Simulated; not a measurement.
Crystal: ScCuO2.

```xyz
4
Lattice="1.6078 0.9282 5.6963 -1.6078 0.9282 5.6963 0.0000 -1.8565 5.6963" Properties=species:S:1:pos:R:3 pbc="T T T"
Cu    0.0000    0.0000    0.0000
Sc    0.0000    0.0000    8.5445
O     0.0000    0.0000   15.2912
O     0.0000    0.0000    1.7978
```

* Program: an electronic-structure code
* Task: single point
* Functional: PBE
* Potentials or basis: all-electron LAPW, scalar-relativistic
* Cutoff: 523 eV (chosen from the basis error)
* Basis error allowed: 0.001 eV/atom
* k mesh: 10 × 10 × 10
* Occupations: fermi-dirac, width 0.05 eV
* Spin: no spin polarisation

On this cell: pressure 2.9 GPa; largest force 0.905 eV/Å; band gap on the k mesh 2.10 eV, direct.

The same run follows on a disturbed copy (atoms moved at random, drawn with an rms of 0.05 Å):

```
Cu Sc O
1.0
     1.60775    0.92823    5.69633
    -1.60775    0.92823    5.69633
     0.00000   -1.85647    5.69633
Cu Sc O
1 1 2
Direct
  0.00401 0.99757 0.00023
  0.48451 0.51381 0.49903
  0.88604 0.89172 0.89180
  0.10772 0.10592 0.09946
```

Task: What changes?

Result: 

Forces in eV/Å, atoms in the order of the input:
```
Cu  -0.038  0.000 -1.493
Sc   0.301  0.013 -0.256
O   -0.103  0.059  0.846
O   -0.160 -0.072  0.904
```

Stress tensor (GPa, compression positive):
```
3.08 0.06 0.12
0.06 3.31 0.43
0.12 0.43 4.18
```

A k mesh can miss the band edges.

Time and hardware: of two timed runs behind this (PBE single point; inputs of 4 atoms), the shorter needed 67 s of wall time and the longer 9.4 min, on 2 threads of Intel Xeon Platinum 8259CL (Skylake/Cascade Lake). Launch command: `dft run input.yaml --threads 2 --pin off --max-ram 6144MiB --backend cpu --events-out ev --progress --plain --runs-dir out`. The hosts were shared, so the times are rough. The program was a development build.
